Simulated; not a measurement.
**GaP: under pressure**

This session takes GaP and sets out to follow cell and modes under pressure.

Computed with an electronic-structure code (DFT LDA, scalar-relativistic, plane waves, PAW, unless a step's input says otherwise).

1 further run of the same task is left out (set aside as unsound or not needed).

**1. The structure to begin with**

Symmetry: F-43m, No. 216, cubic system. The conventional cell has a = 5.391 Å, b = 5.391 Å, c = 5.391 Å, α = 90.00°, β = 90.00°, γ = 90.00°. Ga (site symmetry -43m) has 4 P at 2.33 Å as nearest neighbours. P (site symmetry -43m) is surrounded by 4 Ga at 2.33 Å.

As a file:

```
CELL_PARAMETERS angstrom
0.00000 2.69565 2.69565
2.69565 0.00000 2.69565
2.69565 2.69565 0.00000
ATOMIC_POSITIONS crystal
Ga 0.00000 0.00000 0.00000
P 0.75000 0.75000 0.75000
```

This cell was relaxed beforehand with the same method: volume 19.59 Å³/atom, gap on the mesh 1.43 eV.

**2. The cell under 9 GPa**

What is minimised here is the enthalpy; the energy can go up as the cell is squeezed.

input.yaml reads:

```yaml
crystal:
  lattice:
    - [0.0, 2.6956501137, 2.6956501137]
    - [2.6956501137, 0.0, 2.6956501137]
    - [2.6956501137, 2.6956501137, 0.0]
  atoms:
    - { symbol: Ga, position: [0.0, 0.0, 0.0] }
    - { symbol: P, position: [0.75, 0.75, 0.75] }
basis:
  ecutwfc: 420
kpoints:
  mp_grid: { grid: [8, 8, 8] }
hamiltonian:
  xc: lda
scf:
  occupations: { method: fixed }
output:
  forces: true
  stress: true
  eigenvalues: true
relax:
  adjacent_minimum: "off"
  f_tol: 0.001
  max_steps: 60
  cell: { stress_tol: 0.02, p_target: 9.0 }
```

Started as:

```console
dft run input.yaml --threads 1 --pin off --max-ram 3072MiB --backend cpu --events-out ev --progress --plain --runs-dir out
```

The program printed:

```text
Warning: RAYON_NUM_THREADS=1 ignored (pool sized by the plan → 1); use --threads N
Engine: dft, x86_64-unknown-linux-gnu
Pseudopotentials: kind: paw
Pseudopotential: Ga, paw, valence charge 13, recommended cutoff 420 eV (normal), Ga.paw
Pseudopotential: P, paw, valence charge 5, recommended cutoff 420 eV (normal), P.paw
Functional definition: SPW92
  exchange = slater_x
  correlation = pw_c
Crystal: 2 atoms, lattice volume = 39.176 Å³
Basis set: ecut = 420 eV, 749 PW (Γ)
Bands: 13, of which v1, the nominal top of the filled ones, is band 9 counted from 1 (8 counted from 0)
Symmetry: 24 space group operations
Space group: F-43m (ITA 216), of the structure as read, at distance tolerance 3.4e-5 Å
k-points: 29 of 512 (time reversal used)
Non-local potential: Ga, projectors of the file, l = 0: 2, l = 1: 2, l = 2: 3, l = 3: 1
Non-local potential: P, projectors of the file, l = 0: 2, l = 1: 2, l = 2: 2
PAW form: soft (Blöchl's): semilocal exchange-correlation on the pseudo side does not see the compensation charge
PAW frozen core: Ga, regenerated for the run's functional, and the local potential with it (the file was generated under x = pbe(κ = 0.804, μ = 0.2195149727645171), c = pbe(β = 0.06672455060314922))
PAW frozen core: P, regenerated for the run's functional, and the local potential with it (the file was generated under x = pbe(κ = 0.804, μ = 0.2195149727645171), c = pbe(β = 0.06672455060314922))
PAW one-centre angular grid: Ga, 590 points (default); XC on 64 Gauss nodes
PAW one-centre angular grid: P, 110 points (default); XC on 64 Gauss nodes
Initial density: superposition of atomic densities (neutral atoms: chi_scale 0, normalization atom), corrected by the library's trained network
Initial wavefunctions: pseudopotential atomic-orbital guess
Functional: x = slater, c = lda
SCF iter   1: F=—  HF=-4433.771600 eV  |F-HF|=—  |Δ(HF+E_count)|=         —  Δρ=6.38e-3  dr2=1.57e-2  ethr=1.77e-3  ⟨swp⟩=5.0  Hψ=1993  notcnv=0  defer=50
preconditioner: auto → none  [insulator: Δε(μ)=1.372 eV  Ē_g=15.646 eV  n_scr=14 (ndim 8)  ℏωp=25.2 eV  f_vac=0.009  ε∞_Penn≈3.6]
SCF iter   2: F=—  HF=-4433.766048 eV  |F-HF|=—  |Δ(HF+E_count)|=   5.55e-3  Δρ=3.07e-3  dr2=1.57e-3  ethr=8.73e-5  ⟨swp⟩=2.8  Hψ=762  notcnv=0  defer=55
SCF iter   3: F=—  HF=-4433.765650 eV  |F-HF|=—  |Δ(HF+E_count)|=   3.98e-4  Δρ=9.71e-4  dr2=2.70e-4  ethr=8.70e-6  ⟨swp⟩=2.6  Hψ=727  notcnv=0  defer=55
SCF iter   4: F=—  HF=-4433.765551 eV  |F-HF|=—  |Δ(HF+E_count)|=   9.88e-5  Δρ=3.70e-4  dr2=2.36e-5  ethr=1.50e-6  ⟨swp⟩=2.0  Hψ=702  notcnv=0  defer=52
SCF iter   5: F=—  HF=-4433.765545 eV  |F-HF|=—  |Δ(HF+E_count)|=   6.55e-6  Δρ=1.94e-5  dr2=9.46e-8  ethr=1.31e-7  ⟨swp⟩=2.9  Hψ=651  notcnv=0  defer=46
SCF iter   6: F=-4433.765545 eV  HF=-4433.765545 eV  |F-HF|=4.96e-9  |Δ(HF+E_count)|=   1.31e-8  Δρ=3.96e-6  dr2=6.13e-9  ethr=5.25e-10  ⟨swp⟩=7.7  Hψ=2468  notcnv=0
SCF 1 converged in 6 iterations: F = -4433.765545 eV  dr2 = 6.13e-9
relax step   1: F+E_penalty+E_count = -4433.76554487 eV  Δ(F+E_penalty+E_count) = +0.000e0 eV  max|allowed force component| = 2.313e-16 eV/Å  Δτ_max = 0.0000 Å  P = -0.005 GPa  Ω = 39.176 Å³  (6 SCF iters, dr2 threshold 1.00e-7 eV, accepted)
Crystal: 2 atoms, lattice volume = 36.560 Å³
Basis set: ecut = 420 eV, 725 PW (Γ)
Initial density: handed on by an earlier stage of this run
Initial wavefunctions: those handed on with the density
iter 1 solved again at ethr=5.08e-5 eV; its pass at ethr=3.10e-3 eV (dr2=9.15e-3 eV) is discarded
SCF iter   1: F=—  HF=-4433.714190 eV  |F-HF|=—  |Δ(HF+E_count)|=         —  Δρ=4.35e-3  dr2=9.13e-3  ethr=5.08e-5  ⟨swp⟩=2.0  Hψ=2439  notcnv=0  defer=49
preconditioner: auto → none  [insulator: Δε(μ)=1.338 eV  Ē_g=15.938 eV  n_scr=14 (ndim 8)  ℏωp=26.1 eV  f_vac=0.000  ε∞_Penn≈3.7]
SCF iter   2: F=—  HF=-4433.710961 eV  |F-HF|=—  |Δ(HF+E_count)|=   3.23e-3  Δρ=1.52e-3  dr2=8.01e-4  ethr=5.07e-5  ⟨swp⟩=2.3  Hψ=565  notcnv=0  defer=54
SCF iter   3: F=—  HF=-4433.710714 eV  |F-HF|=—  |Δ(HF+E_count)|=   2.47e-4  Δρ=5.93e-4  dr2=1.03e-4  ethr=4.45e-6  ⟨swp⟩=3.0  Hψ=709  notcnv=0  defer=54
SCF iter   4: F=—  HF=-4433.710679 eV  |F-HF|=—  |Δ(HF+E_count)|=   3.47e-5  Δρ=1.63e-4  dr2=5.19e-6  ethr=5.73e-7  ⟨swp⟩=2.0  Hψ=698  notcnv=0  defer=52
SCF iter   5: F=—  HF=-4433.710675 eV  |F-HF|=—  |Δ(HF+E_count)|=   3.77e-6  Δρ=4.81e-5  dr2=4.35e-7  ethr=2.88e-8  ⟨swp⟩=2.0  Hψ=635  notcnv=0  defer=49
SCF iter   6: F=-4433.710676 eV  HF=-4433.710676 eV  |F-HF|=1.56e-9  |Δ(HF+E_count)|=   2.43e-8  Δρ=6.24e-6  dr2=6.09e-9  ethr=1.11e-9  ⟨swp⟩=8.9  Hψ=2217  notcnv=0
SCF 2 converged in 6 iterations: F = -4433.710676 eV  dr2 = 6.09e-9
relax step   2: F+E_penalty+E_count = -4433.71067552 eV  Δ(F+E_penalty+E_count) = +5.487e-2 eV  max|allowed force component| = 8.789e-17 eV/Å  Δτ_max = 0.0000 Å  P = +7.266 GPa  Ω = 36.560 Å³  energy of the carried Pulay correction = +8.275e-4 eV  (6 SCF iters, dr2 threshold 2.00e-7 eV, accepted)
Crystal: 2 atoms, lattice volume = 35.987 Å³
iter 1 solved again at ethr=2.67e-6 eV; its pass at ethr=3.10e-3 eV (dr2=4.80e-4 eV) is discarded
SCF iter   1: F=—  HF=-4433.681599 eV  |F-HF|=—  |Δ(HF+E_count)|=         —  Δρ=1.08e-3  dr2=5.32e-4  ethr=2.67e-6  ⟨swp⟩=3.0  Hψ=2332  notcnv=0  defer=49
preconditioner: auto → none  [insulator: Δε(μ)=1.254 eV  Ē_g=16.025 eV  n_scr=14 (ndim 8)  ℏωp=26.3 eV  f_vac=0.000  ε∞_Penn≈3.7]
SCF iter   2: F=—  HF=-4433.681411 eV  |F-HF|=—  |Δ(HF+E_count)|=   1.88e-4  Δρ=3.67e-4  dr2=4.57e-5  ethr=2.67e-6  ⟨swp⟩=2.0  Hψ=550  notcnv=0  defer=52
SCF iter   3: F=—  HF=-4433.681396 eV  |F-HF|=—  |Δ(HF+E_count)|=   1.48e-5  Δρ=1.54e-4  dr2=6.51e-6  ethr=2.54e-7  ⟨swp⟩=2.3  Hψ=625  notcnv=0  defer=31
SCF iter   4: F=—  HF=-4433.681394 eV  |F-HF|=—  |Δ(HF+E_count)|=   2.38e-6  Δρ=3.92e-5  dr2=3.00e-7  ethr=3.62e-8  ⟨swp⟩=2.0  Hψ=631  notcnv=0  defer=31
SCF iter   5: F=-4433.681393 eV  HF=-4433.681393 eV  |F-HF|=2.93e-9  |Δ(HF+E_count)|=   1.97e-7  Δρ=1.19e-5  dr2=2.46e-8  ethr=1.11e-9  ⟨swp⟩=8.8  Hψ=2327  notcnv=0
SCF 3 converged in 5 iterations: F = -4433.681393 eV  dr2 = 2.46e-8
relax step   3: F+E_penalty+E_count = -4433.68139340 eV  Δ(F+E_penalty+E_count) = +2.928e-2 eV  max|allowed force component| = 9.714e-17 eV/Å  Δτ_max = 0.0000 Å  P = +9.241 GPa  Ω = 35.987 Å³  energy of the carried Pulay correction = +1.016e-3 eV  (5 SCF iters, dr2 threshold 2.00e-7 eV, accepted)
Crystal: 2 atoms, lattice volume = 36.056 Å³
iter 1 solved again at ethr=4.07e-8 eV; its pass at ethr=3.10e-3 eV (dr2=7.32e-6 eV) is discarded
SCF iter   1: F=—  HF=-4433.685299 eV  |F-HF|=—  |Δ(HF+E_count)|=         —  Δρ=1.34e-4  dr2=8.01e-6  ethr=4.07e-8  ⟨swp⟩=2.0  Hψ=2181  notcnv=0  defer=7
preconditioner: auto → none  [insulator: Δε(μ)=1.243 eV  Ē_g=16.021 eV  n_scr=14 (ndim 8)  ℏωp=26.2 eV  f_vac=0.000  ε∞_Penn≈3.7]
SCF iter   2: F=—  HF=-4433.685296 eV  |F-HF|=—  |Δ(HF+E_count)|=   2.90e-6  Δρ=4.46e-5  dr2=6.61e-7  ethr=4.07e-8  ⟨swp⟩=2.0  Hψ=491  notcnv=0  defer=9
SCF iter   3: F=-4433.685296 eV  HF=-4433.685296 eV  |F-HF|=8.63e-8  |Δ(HF+E_count)|=   2.33e-7  Δρ=1.89e-5  dr2=9.26e-8  ethr=8.08e-10  ⟨swp⟩=8.0  Hψ=2285  notcnv=0
SCF 4 converged in 3 iterations: F = -4433.685296 eV  dr2 = 9.26e-8
relax step   4: F+E_penalty+E_count = -4433.68529577 eV  Δ(F+E_penalty+E_count) = -3.902e-3 eV  max|allowed force component| = 7.864e-17 eV/Å  Δτ_max = 0.0000 Å  P = +8.996 GPa  Ω = 36.056 Å³  energy of the carried Pulay correction = +9.935e-4 eV  (3 SCF iters, dr2 threshold 1.45e-7 eV, accepted)
Initial wavefunctions: pseudopotential atomic-orbital guess (no wavefunctions were taken with the density)
iter 1 solved again at ethr=5.10e-7 eV; its pass at ethr=3.10e-3 eV (dr2=9.17e-5 eV) is discarded
SCF iter   1: F=—  HF=-4433.684486 eV  |F-HF|=—  |Δ(HF+E_count)|=         —  Δρ=9.40e-5  dr2=5.19e-7  ethr=5.10e-7  ⟨swp⟩=3.2  Hψ=2989  notcnv=0  defer=57
preconditioner: auto → none  [insulator: Δε(μ)=1.245 eV  Ē_g=16.020 eV  n_scr=14 (ndim 8)  ℏωp=26.2 eV  f_vac=0.000  ε∞_Penn≈3.7]
SCF iter   2: F=—  HF=-4433.684484 eV  |F-HF|=—  |Δ(HF+E_count)|=   1.51e-6  Δρ=6.75e-5  dr2=5.43e-7  ethr=2.88e-9  ⟨swp⟩=2.1  Hψ=642  notcnv=0  defer=50
SCF iter   3: F=—  HF=-4433.684484 eV  |F-HF|=—  |Δ(HF+E_count)|=   1.38e-7  Δρ=1.68e-5  dr2=3.88e-8  ethr=2.88e-9  ⟨swp⟩=2.0  Hψ=608  notcnv=0  defer=50
SCF iter   4: F=—  HF=-4433.684484 eV  |F-HF|=—  |Δ(HF+E_count)|=   3.10e-8  Δρ=2.35e-6  dr2=9.70e-10  ethr=2.15e-10  ⟨swp⟩=2.0  Hψ=641  notcnv=0  defer=50
SCF iter   5: F=—  HF=-4433.684484 eV  |F-HF|=—  |Δ(HF+E_count)|=  1.13e-10  Δρ=7.66e-7  dr2=5.93e-11  ethr=5.39e-12  ⟨swp⟩=2.6  Hψ=554  notcnv=0  defer=50
SCF iter   6: F=-4433.684484 eV  HF=-4433.684484 eV  |F-HF|=9.09e-13  |Δ(HF+E_count)|=  3.00e-11  Δρ=8.39e-8  dr2=5.62e-13  ethr=1.00e-12  ⟨swp⟩=10.7  Hψ=2919  notcnv=0
SCF 5 converged in 6 iterations: F = -4433.684484 eV  dr2 = 5.62e-13
relax step   5: F+E_penalty+E_count = -4433.68448446 eV  Δ(F+E_penalty+E_count) = +8.113e-4 eV  max|allowed force component| = 7.170e-17 eV/Å  Δτ_max = 0.0000 Å  P = +8.978 GPa  Ω = 36.056 Å³  stress off target by 2.23e-2 GPa  SCF on the basis re-selected at this cell (its energy is not comparable with the rows above)  (6 SCF iters)
basis re-selected at this cell: Δ(F+E_penalty+E_count) = +8.113e-4 eV, ΔP = -0.018 GPa vs the last step (what re-selecting the basis moved, of the pressure what is left beyond the Pulay correction that the steps carried, after the strain that the cell walked since its last selection, with what the two solves' SCF thresholds leave and, on support functions, any second-order correction that the steps lacked; it is no measure of the basis error at this ecutwfc). The dense FFT grid was sized anew with the basis: this SCF ran on 25×25×25 points, the steps before it on 27×27×27, so part of this shift can come from that change (see relax.cell in the input reference). This SCF's stress stands 2.23e-2 GPa from its target on what of the cell is left free (relax.cell.stress_tol is 2.00e-2 GPa) and its largest allowed force component is 7.17e-17 eV/Å (relax.f_tol is 1.00e-3 eV/Å): not within both, so this SCF does not close the relaxation
Crystal: 2 atoms, lattice volume = 36.050 Å³
iter 1 solved again at ethr=3.34e-10 eV; its pass at ethr=3.10e-3 eV (dr2=6.02e-8 eV) is discarded
SCF iter   1: F=—  HF=-4433.684135 eV  |F-HF|=—  |Δ(HF+E_count)|=         —  Δρ=1.20e-5  dr2=6.59e-8  ethr=3.34e-10  ⟨swp⟩=2.0  Hψ=2146  notcnv=0
preconditioner: auto → none  [insulator: Δε(μ)=1.245 eV  Ē_g=16.021 eV  n_scr=14 (ndim 8)  ℏωp=26.2 eV  f_vac=0.000  ε∞_Penn≈3.7]
SCF iter   2: F=—  HF=-4433.684135 eV  |F-HF|=—  |Δ(HF+E_count)|=   2.34e-8  Δρ=4.07e-6  dr2=5.63e-9  ethr=3.34e-10  ⟨swp⟩=2.0  Hψ=487  notcnv=0
SCF iter   3: F=-4433.684135 eV  HF=-4433.684135 eV  |F-HF|=7.55e-10  |Δ(HF+E_count)|=   1.86e-9  Δρ=1.74e-6  dr2=8.22e-10  ethr=6.90e-12  ⟨swp⟩=6.0  Hψ=1977  notcnv=0
SCF 6 converged in 3 iterations: F = -4433.684135 eV  dr2 = 8.22e-10
relax step   6: F+E_penalty+E_count = -4433.68413482 eV  Δ(F+E_penalty+E_count) = +3.496e-4 eV  max|allowed force component| = 8.789e-17 eV/Å  Δτ_max = 0.0000 Å  P = +9.000 GPa  Ω = 36.050 Å³  energy of the carried Pulay correction = +2.316e-6 eV  (3 SCF iters, dr2 threshold 1.24e-9 eV, accepted)
iter 1 solved again at ethr=3.68e-7 eV; its pass at ethr=3.10e-3 eV (dr2=6.62e-5 eV) is discarded
SCF iter   1: F=—  HF=-4433.684134 eV  |F-HF|=—  |Δ(HF+E_count)|=         —  Δρ=2.06e-6  dr2=1.50e-9  ethr=3.68e-7  ⟨swp⟩=3.4  Hψ=3041  notcnv=0  defer=55
eigensolver tolerance schedule: the retry pair's looser diagonalisation over-reported the residual by 44018.29 of it (diagonalisation noise at an unbounded share of the residual, at the tolerance the schedule requests for it); recorded, not acted on — ethr = c·dr2/N_el stays at c = 1.0e-1
SCF iter   2: F=—  HF=-4433.684135 eV  |F-HF|=—  |Δ(HF+E_count)|=   1.19e-6  Δρ=9.95e-7  dr2=4.87e-10  ethr=8.36e-12  ⟨swp⟩=3.7  Hψ=891  notcnv=0  defer=49
SCF iter   3: F=—  HF=-4433.684135 eV  |F-HF|=—  |Δ(HF+E_count)|=  1.87e-10  Δρ=4.39e-7  dr2=5.68e-11  ethr=2.71e-12  ⟨swp⟩=2.1  Hψ=614  notcnv=0  defer=49
SCF iter   4: F=—  HF=-4433.684135 eV  |F-HF|=—  |Δ(HF+E_count)|=  4.55e-12  Δρ=1.99e-7  dr2=1.71e-11  ethr=1.00e-12  ⟨swp⟩=2.3  Hψ=487  notcnv=0  defer=49
SCF iter   5: F=-4433.684135 eV  HF=-4433.684135 eV  |F-HF|=0.00e0  |Δ(HF+E_count)|=  6.37e-12  Δρ=6.30e-8  dr2=2.30e-12  ethr=1.00e-12  ⟨swp⟩=10.6  Hψ=2893  notcnv=0
SCF 7 converged in 5 iterations: F = -4433.684135 eV  dr2 = 2.30e-12
relax step   7: F+E_penalty+E_count = -4433.68413482 eV  Δ(F+E_penalty+E_count) = -4.566e-10 eV  max|allowed force component| = 1.064e-16 eV/Å  Δτ_max = 0.0000 Å  P = +9.000 GPa  Ω = 36.050 Å³  stress off target by 7.36e-5 GPa  SCF on the basis re-selected at this cell (its energy is not comparable with the rows above)  (5 SCF iters)
basis re-selected at this cell: Δ(F+E_penalty+E_count) = -4.566e-10 eV, ΔP = -0.000 GPa vs the last step (what re-selecting the basis moved, of the pressure what is left beyond the Pulay correction that the steps carried, after the strain that the cell walked since its last selection, with what the two solves' SCF thresholds leave and, on support functions, any second-order correction that the steps lacked; it is no measure of the basis error at this ecutwfc). This SCF's stress stands 7.36e-5 GPa from its target on what of the cell is left free (relax.cell.stress_tol is 2.00e-2 GPa) and its largest allowed force component is 1.06e-16 eV/Å (relax.f_tol is 1.00e-3 eV/Å): within both
SCF converged after 5 iterations
Free energy (F): -4433.684135 eV
Harris-Foulkes:  -4433.684135 eV  (|F-HF|=0.00e0)
Internal energy: -4433.684135 eV  (E = F + TS)
E sigma→0 (E₀):  -4433.684135 eV
Fermi energy:    8.398628 eV
--- Per-component energies (eV) ---
  E_band       = -42.250896
  E_kinetic    = 190.597219
  E_local      = -2127.078394  (includes V_loc(G=0)·N_el)
  E_nonlocal   = 462.141439
  E_hartree    = 987.506511
  E_xc         = -132.195567
  E_vxc        = -122.289887  (∫ρ·V_xc dr)
  E_paw        = -2452.143642  (= ΣΔE_a)
  E_vpaw       = -420.634186  (= ΣTr[D̂ρ^β])
  E_aug_tail   = -0.000136  (compensation charges beyond the density's cutoff)
  E_ewald      = -1364.357396
  E_core_change = 1.845831  (= ΣΔE_core)
  E_smearing   = -0.000000  (= −TS)
  E_closure    = 0.000000  (closes the sum)
  Σ components = -4433.684135   (vs F -4433.684135, Δ=0.00e0)
--- Forces (eV/Å), atoms counted from 1 ---
  atom   1  Ga    -0.00000000     0.00000000     0.00000000
  atom   2  P      0.00000000    -0.00000000     0.00000000
  max |Σ_I F_I| component: 6.36e-17 eV/Å
--- Stress (GPa, compression-positive) ---
        8.999926      -0.000000       0.000000
       -0.000000       8.999926       0.000000
        0.000000      -0.000000       8.999926
  P = ⅓ Tr σ = 8.9999 GPa (89.999 kbar)
--- Band table (eV; the first three rows and the last of 29) ---
  k-point 0: bands = ["-6.5407", "-6.5407", "-6.5407", "-6.4021", "-6.4021", "-5.0548", "8.3986", "8.3986", "8.3986", "10.9863", "12.1334", "12.1334", "12.1334"]
  k-point 1: bands = ["-6.5637", "-6.5339", "-6.5339", "-6.4022", "-6.4022", "-4.8183", "6.6804", "8.1169", "8.1169", "11.2687", "12.5425", "12.5425", "13.0680"]
  k-point 2: bands = ["-6.6098", "-6.5197", "-6.5197", "-6.4005", "-6.4005", "-4.1497", "4.1749", "7.6068", "7.6068", "10.7780", "13.0878", "13.0878", "15.1963"]
  k-point 28: bands = ["-6.6778", "-6.4860", "-6.4574", "-6.4252", "-6.3902", "-1.3400", "1.2206", "4.1940", "4.3218", "13.0114", "13.6502", "14.3665", "14.6899"]
--- Relaxed structure (5 steps of the walk, 5 accepted, 2 SCFs on fresh bases) ---
  F+E_penalty+E_count = -4433.68413482 eV   max|allowed force component| = 1.064e-16 eV/Å   (the final SCF, on the basis selected at the relaxed cell)
  cell:  # Å, volume = 36.0501 Å³
    - [6.623983642764268e-33, 2.6219564200540595, 2.6219564200540595]
    - [2.6219564200540595, -4.1750204594538224e-33, 2.6219564200540595]
    - [2.6219564200540595, 2.6219564200540595, 7.951964978837681e-33]
  atoms:
    - { symbol: Ga, position: [5.953820238635433e-34, -2.3815280954541717e-35, -1.047872361999836e-33] }
    - { symbol: P, position: [0.7499999999999999, 0.7499999999999999, 0.7499999999999999] }
```

Wall time 9.8 s (1 thread of Intel Xeon 6975P-C (Granite Rapids), shared host); peak memory 0.33 GiB.

The steps of the relaxation:

| step | energy from step 1 (eV/cell) | largest force component (eV/Å) | pressure (GPa) | volume (Å³) |
| --- | --- | --- | --- | --- |
| 1 | 0.0000 | 0.0000 | 0.00 | 39.18 |
| 2 | 0.0549 | 0.0000 | 7.27 | 36.56 |
| 3 | 0.0842 | 0.0000 | 9.24 | 35.99 |
| 4 | 0.0802 | 0.0000 | 9.00 | 36.06 |
| 5 | 0.0811 | 0.0000 | 8.98 | 36.06 |
| 6 | 0.0814 | 0.0000 | 9.00 | 36.05 |
| 7 | 0.0814 | 0.0000 | 9.00 | 36.05 |

Step 1 is the start. Steps 5, 7 each repeat the geometry before them on a plane-wave basis chosen anew, so the energy can jump there without any move.

Lengths and angles in the start's conventional setting:

«Before» is this run's own start.

|  | before | after | change |
| --- | --- | --- | --- |
| a (Å) | 5.391 | 5.244 | -2.7 % |
| b (Å) | 5.391 | 5.244 | -2.7 % |
| c (Å) | 5.391 | 5.244 | -2.7 % |
| volume (Å³/atom) | 19.59 | 18.03 | -8.0 % |
| shortest distance (Å) | 2.335 | 2.271 | -2.7 % |
| space group (0.01 Å) | F-43m | F-43m | same |

Forces and stress were held to the start's 24 operations: a distortion of lower symmetry was not tested.

[end of part 1 of 4]
